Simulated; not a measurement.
# YZn: energies, forces and stress near the listed structure, part 2 of 2

Aim: see how energy, forces, stress and gap of YZn answer to moves of single atoms, further strains and shifts, distortions that keep the symmetry. Nothing is relaxed unless a step says so.

DFT PBE, scalar-relativistic, plane waves, PAW. Earlier steps stand in the parts before.

## Step 7: A distortion that keeps the symmetry

The change: strain xx, yy, zz, yz, xz, xy = +4.6, +4.6, +4.6, +0.0, +0.0, +0.0 %.

input.yaml reads:

```yaml
crystal:
  lattice:
    - [0.0, 3.0991362526, 3.0991362526]
    - [3.0991362526, 0.0, 3.0991362526]
    - [3.0991362526, 3.0991362526, 0.0]
  atoms:
    - { symbol: "Y", position: [0.0, 0.0, 0.0] }
    - { symbol: Zn, position: [0.5, 0.5, 0.5] }
basis:
  ecutwfc: 420
kpoints:
  mp_grid: { grid: [12, 12, 12] }
hamiltonian:
  xc: pbe
scf:
  occupations: { method: gaussian, width: 0.1 }
output:
  forces: true
  stress: true
  eigenvalues: true
```

Launch:

```
$ dft run input.yaml --threads 1 --pin off --max-ram 1331MiB --backend cpu --events-out ev --progress --plain --runs-dir out
```

Standard output, cut to the lines that bear on the results:

```text
Warning: RAYON_NUM_THREADS=1 ignored (pool sized by the plan → 1); use --threads N
[...]
Pseudopotentials: kind: paw
Pseudopotential: Y, paw, valence charge 11, recommended cutoff 420 eV (normal), Y.paw
Pseudopotential: Zn, paw, valence charge 12, recommended cutoff 420 eV (normal), Zn.paw
Functional definition: PBE
[...]
Crystal: 2 atoms, lattice volume = 59.532 Å³
Basis set: ecut = 420 eV, 1211 PW (Γ), exchange–correlation on 60×60×60 points (8 copies of the dense FFT grid, shifted against one another)
Bands: 16, of which v1, the nominal top of the filled ones, is band 12 counted from 1 (11 counted from 0)
Symmetry: 48 space group operations
Space group: Fm-3m (ITA 225), of the structure as read, at distance tolerance 3.9e-5 Å
k-points: 72 of 1728
[...]
SCF iter   1: F=—  HF=-7167.743628 eV  |F-HF|=—  |Δ(HF+E_count)|=         —  Δρ=2.74e-3  dr2=4.16e-3  ethr=1.77e-3  ⟨swp⟩=5.5  Hψ=5356  notcnv=0
[...]
the search or the solves at the SCF's close seem to have found levels that the self-consistency loop had missed (the run counts 1). By its estimate they hold under 1e-12 electrons; where the run keeps them, the occupations were computed again with them
[...]
SCF converged after 6 iterations
Free energy (F): -7167.743067 eV
[...]
E sigma→0 (E₀):  -7167.737153 eV
Entropy (-TS):   -0.011829 eV (-5.914 meV/atom)
Fermi energy:    7.298910 eV
[...]
--- Forces (eV/Å), atoms counted from 1 ---
  atom   1  Y     -0.00000000     0.00000000    -0.00000000
  atom   2  Zn     0.00000000    -0.00000000    -0.00000000
[...]
--- Stress (GPa, compression-positive) ---
       -5.434298       0.000000       0.000000
        0.000000      -5.434298      -0.000000
       -0.000000      -0.000000      -5.434298
  P = ⅓ Tr σ = -5.4343 GPa (-54.343 kbar)
--- Band table (eV; the first three rows and the last of 72) ---
  k-point 0: bands = ["-36.1185", "-16.0196", "-16.0196", "-16.0196", "0.2576", "0.2576", "0.3290", "0.3290", "0.3290", "1.2267", "8.7120", "8.7120", "8.7120", "9.5057", "9.5057", "11.7359"]
[...]
```

Wall time 8.6 s (1 thread of an x86-64 CPU, shared host); peak memory 0.39 GiB.

## Step 8: A distortion that keeps the symmetry

Against the listed cell: strain xx, yy, zz, yz, xz, xy = +4.5, +4.5, +4.5, +0.0, +0.0, +0.0 %.

input.yaml: that of step 7 with these lines changed.

```diff
@@ -2,5 +2,5 @@
   lattice:
-    - [0.0, 3.0991362526, 3.0991362526]
-    - [3.0991362526, 0.0, 3.0991362526]
-    - [3.0991362526, 3.0991362526, 0.0]
+    - [0.0, 3.0959954864, 3.0959954864]
+    - [3.0959954864, 0.0, 3.0959954864]
+    - [3.0959954864, 3.0959954864, 0.0]
   atoms:
```

Launch:

```
$ dft run input.yaml --threads 1 --pin off --max-ram 1331MiB --backend cpu --events-out ev --progress --plain --runs-dir out
```

Standard output, cut to the lines that bear on the results:

```text
Warning: RAYON_NUM_THREADS=1 ignored (pool sized by the plan → 1); use --threads N
[...]
Pseudopotentials: kind: paw
Pseudopotential: Y, paw, valence charge 11, recommended cutoff 420 eV (normal), Y.paw
Pseudopotential: Zn, paw, valence charge 12, recommended cutoff 420 eV (normal), Zn.paw
Functional definition: PBE
[...]
Crystal: 2 atoms, lattice volume = 59.351 Å³
Basis set: ecut = 420 eV, 1211 PW (Γ), exchange–correlation on 60×60×60 points (8 copies of the dense FFT grid, shifted against one another)
Bands: 16, of which v1, the nominal top of the filled ones, is band 12 counted from 1 (11 counted from 0)
Symmetry: 48 space group operations
Space group: Fm-3m (ITA 225), of the structure as read, at distance tolerance 3.9e-5 Å
k-points: 72 of 1728
[...]
SCF iter   1: F=—  HF=-7167.749690 eV  |F-HF|=—  |Δ(HF+E_count)|=         —  Δρ=2.74e-3  dr2=4.13e-3  ethr=1.77e-3  ⟨swp⟩=5.6  Hψ=5375  notcnv=0
[...]
the search or the solves at the SCF's close seem to have found levels that the self-consistency loop had missed (the run counts 1). By its estimate they hold under 1e-12 electrons; where the run keeps them, the occupations were computed again with them
[...]
SCF converged after 6 iterations
Free energy (F): -7167.749148 eV
[...]
E sigma→0 (E₀):  -7167.743246 eV
Entropy (-TS):   -0.011804 eV (-5.902 meV/atom)
Fermi energy:    7.327943 eV
[...]
--- Forces (eV/Å), atoms counted from 1 ---
  atom   1  Y     -0.00000000     0.00000000    -0.00000000
  atom   2  Zn     0.00000000    -0.00000000     0.00000000
[...]
--- Stress (GPa, compression-positive) ---
       -5.348341      -0.000000       0.000000
        0.000000      -5.348341       0.000000
        0.000000      -0.000000      -5.348341
  P = ⅓ Tr σ = -5.3483 GPa (-53.483 kbar)
--- Band table (eV; the first three rows and the last of 72) ---
  k-point 0: bands = ["-36.0786", "-15.9802", "-15.9802", "-15.9802", "0.2833", "0.2833", "0.3550", "0.3550", "0.3550", "1.2469", "8.7457", "8.7457", "8.7457", "9.5436", "9.5436", "11.7754"]
[...]
```

Run time: 8.3 s. Hardware: 1 thread of an x86-64 CPU, shared host; peak memory 0.39 GiB.

## Step 9: Variant: hubbard.sites [{species: Y, l: d, u_eff: 4.0}], hubbard.double_counting fll

input.yaml: that of step 8 with these lines changed.

```diff
@@ -14,2 +14,3 @@
   xc: pbe
+  hubbard: { sites: [{ species: "Y", l: d, u_eff: 4.0 }], double_counting: fll }
 scf:
@@ -18,3 +19,3 @@
   forces: true
+  eigenvalues: true
   stress: true
-  eigenvalues: true
```

Launch:

```
$ dft run input.yaml --threads 1 --pin off --max-ram 1331MiB --backend cpu --events-out ev --progress --plain --runs-dir out
```

Standard output, cut to the lines that bear on the results:

```text
Warning: RAYON_NUM_THREADS=1 ignored (pool sized by the plan → 1); use --threads N
Y: projections on atomic orbitals take those of the free atom [Ar 3d10] 4s2 4p6 4d1 5s2, of charge +0.00 (hamiltonian.pseudopotentials.projection_atoms); the dataset's partial waves leave at most 3.7e-6 of an orbital's norm unspanned inside its sphere
Zn: projections on atomic orbitals take those of the free atom [Ar] 3d10 4s2, of charge +0.00 (hamiltonian.pseudopotentials.projection_atoms); the dataset's partial waves leave at most 6.8e-7 of an orbital's norm unspanned inside its sphere
[...]
Pseudopotentials: kind: paw
Pseudopotential: Y, paw, valence charge 11, recommended cutoff 420 eV (normal), Y.paw
Pseudopotential: Zn, paw, valence charge 12, recommended cutoff 420 eV (normal), Zn.paw
Functional definition: PBE
[...]
Crystal: 2 atoms, lattice volume = 59.351 Å³
[...]
SCF iter   8: F=-7164.458470 eV  HF=-7164.458470 eV  |F-HF|=8.35e-9  |Δ(HF+E_count)|=   5.26e-7  Δρ=8.93e-6  dr2=4.02e-8  ethr=4.35e-10  ⟨swp⟩=6.4  Hψ=5366  notcnv=0
[...]
SCF converged after 8 iterations
Free energy (F): -7164.458470 eV
[...]
E sigma→0 (E₀):  -7164.453349 eV
Entropy (-TS):   -0.010243 eV (-5.122 meV/atom)
Fermi energy:    8.217251 eV
[...]
--- Forces (eV/Å), atoms counted from 1 ---
  atom   1  Y     -0.00000000     0.00000000    -0.00000000
  atom   2  Zn     0.00000000    -0.00000000     0.00000000
[...]
--- Stress (GPa, compression-positive) ---
       -0.878837       0.000000       0.000000
       -0.000000      -0.878837      -0.000000
        0.000000       0.000000      -0.878837
  P = ⅓ Tr σ = -0.8788 GPa (-8.788 kbar)
--- Band table (eV; the first three rows and the last of 72) ---
  k-point 0: bands = ["-36.6758", "-16.5254", "-16.5254", "-16.5254", "0.6965", "0.6965", "0.7649", "0.7649", "0.7649", "1.3219", "9.7658", "9.7658", "9.7658", "10.4487", "10.4487", "11.9015"]
[...]
Occupation matrices written to <dir>
```

It took 12 s on 1 thread of an x86-64 CPU, shared host; peak memory 0.43 GiB.

```csv
run,ending,energy change,pressure (GPa),gap (eV),force (eV/Å),cycles,time
step 8,converged,0,-5.3,0.00,0.00,6,8.3 s
variant,converged,+1.65 eV/atom (U changed: no physical gain or loss),-0.9,0.00,0.00,8,12 s
```

Changing the Hubbard U moves the energy by +1.65 eV/atom, and the pressure goes from -5.3 to -0.9 GPa. The U term adds an energy of its own, so the shift says nothing about which run is better. Cost: 8 SCF cycles against 6, 12 s against 8.3 s.

## Step 10: All points side by side

This closing draws on all 2 parts.

```
step                                  case  energy (meV/atom)  pressure (GPa)  largest force (eV/Å)  gap on the mesh (eV)
   2       a change within the space group               +0.0             3.6                  0.00                  0.00
   4  a distortion that keeps the symmetry               +8.3            -3.5                  0.00                  0.00
   6               a single atom displaced              -9.5*            -0.1                  0.28                  0.00
   7  a distortion that keeps the symmetry              +57.2            -5.4                  0.00                  0.00
   8  a distortion that keeps the symmetry              +54.2            -5.3                  0.00                  0.00
```

Energies are counted from step 2, with the smearing taken to zero; a star marks another k mesh, which can shift energies by itself, so starred rows don't rank against the others. A gap of 0.00 means none on the mesh at this level.

What this shows: Among the distorted cells of the listed formula and level the largest force, 0.28 eV/Å, comes in step 6, shared by 2 atoms. The pressure is 3.6 GPa in the smallest cell and -5.4 GPa in the largest; between them shape and moved atoms count too. The distorted cells of the listed formula and level show no gap on the mesh.
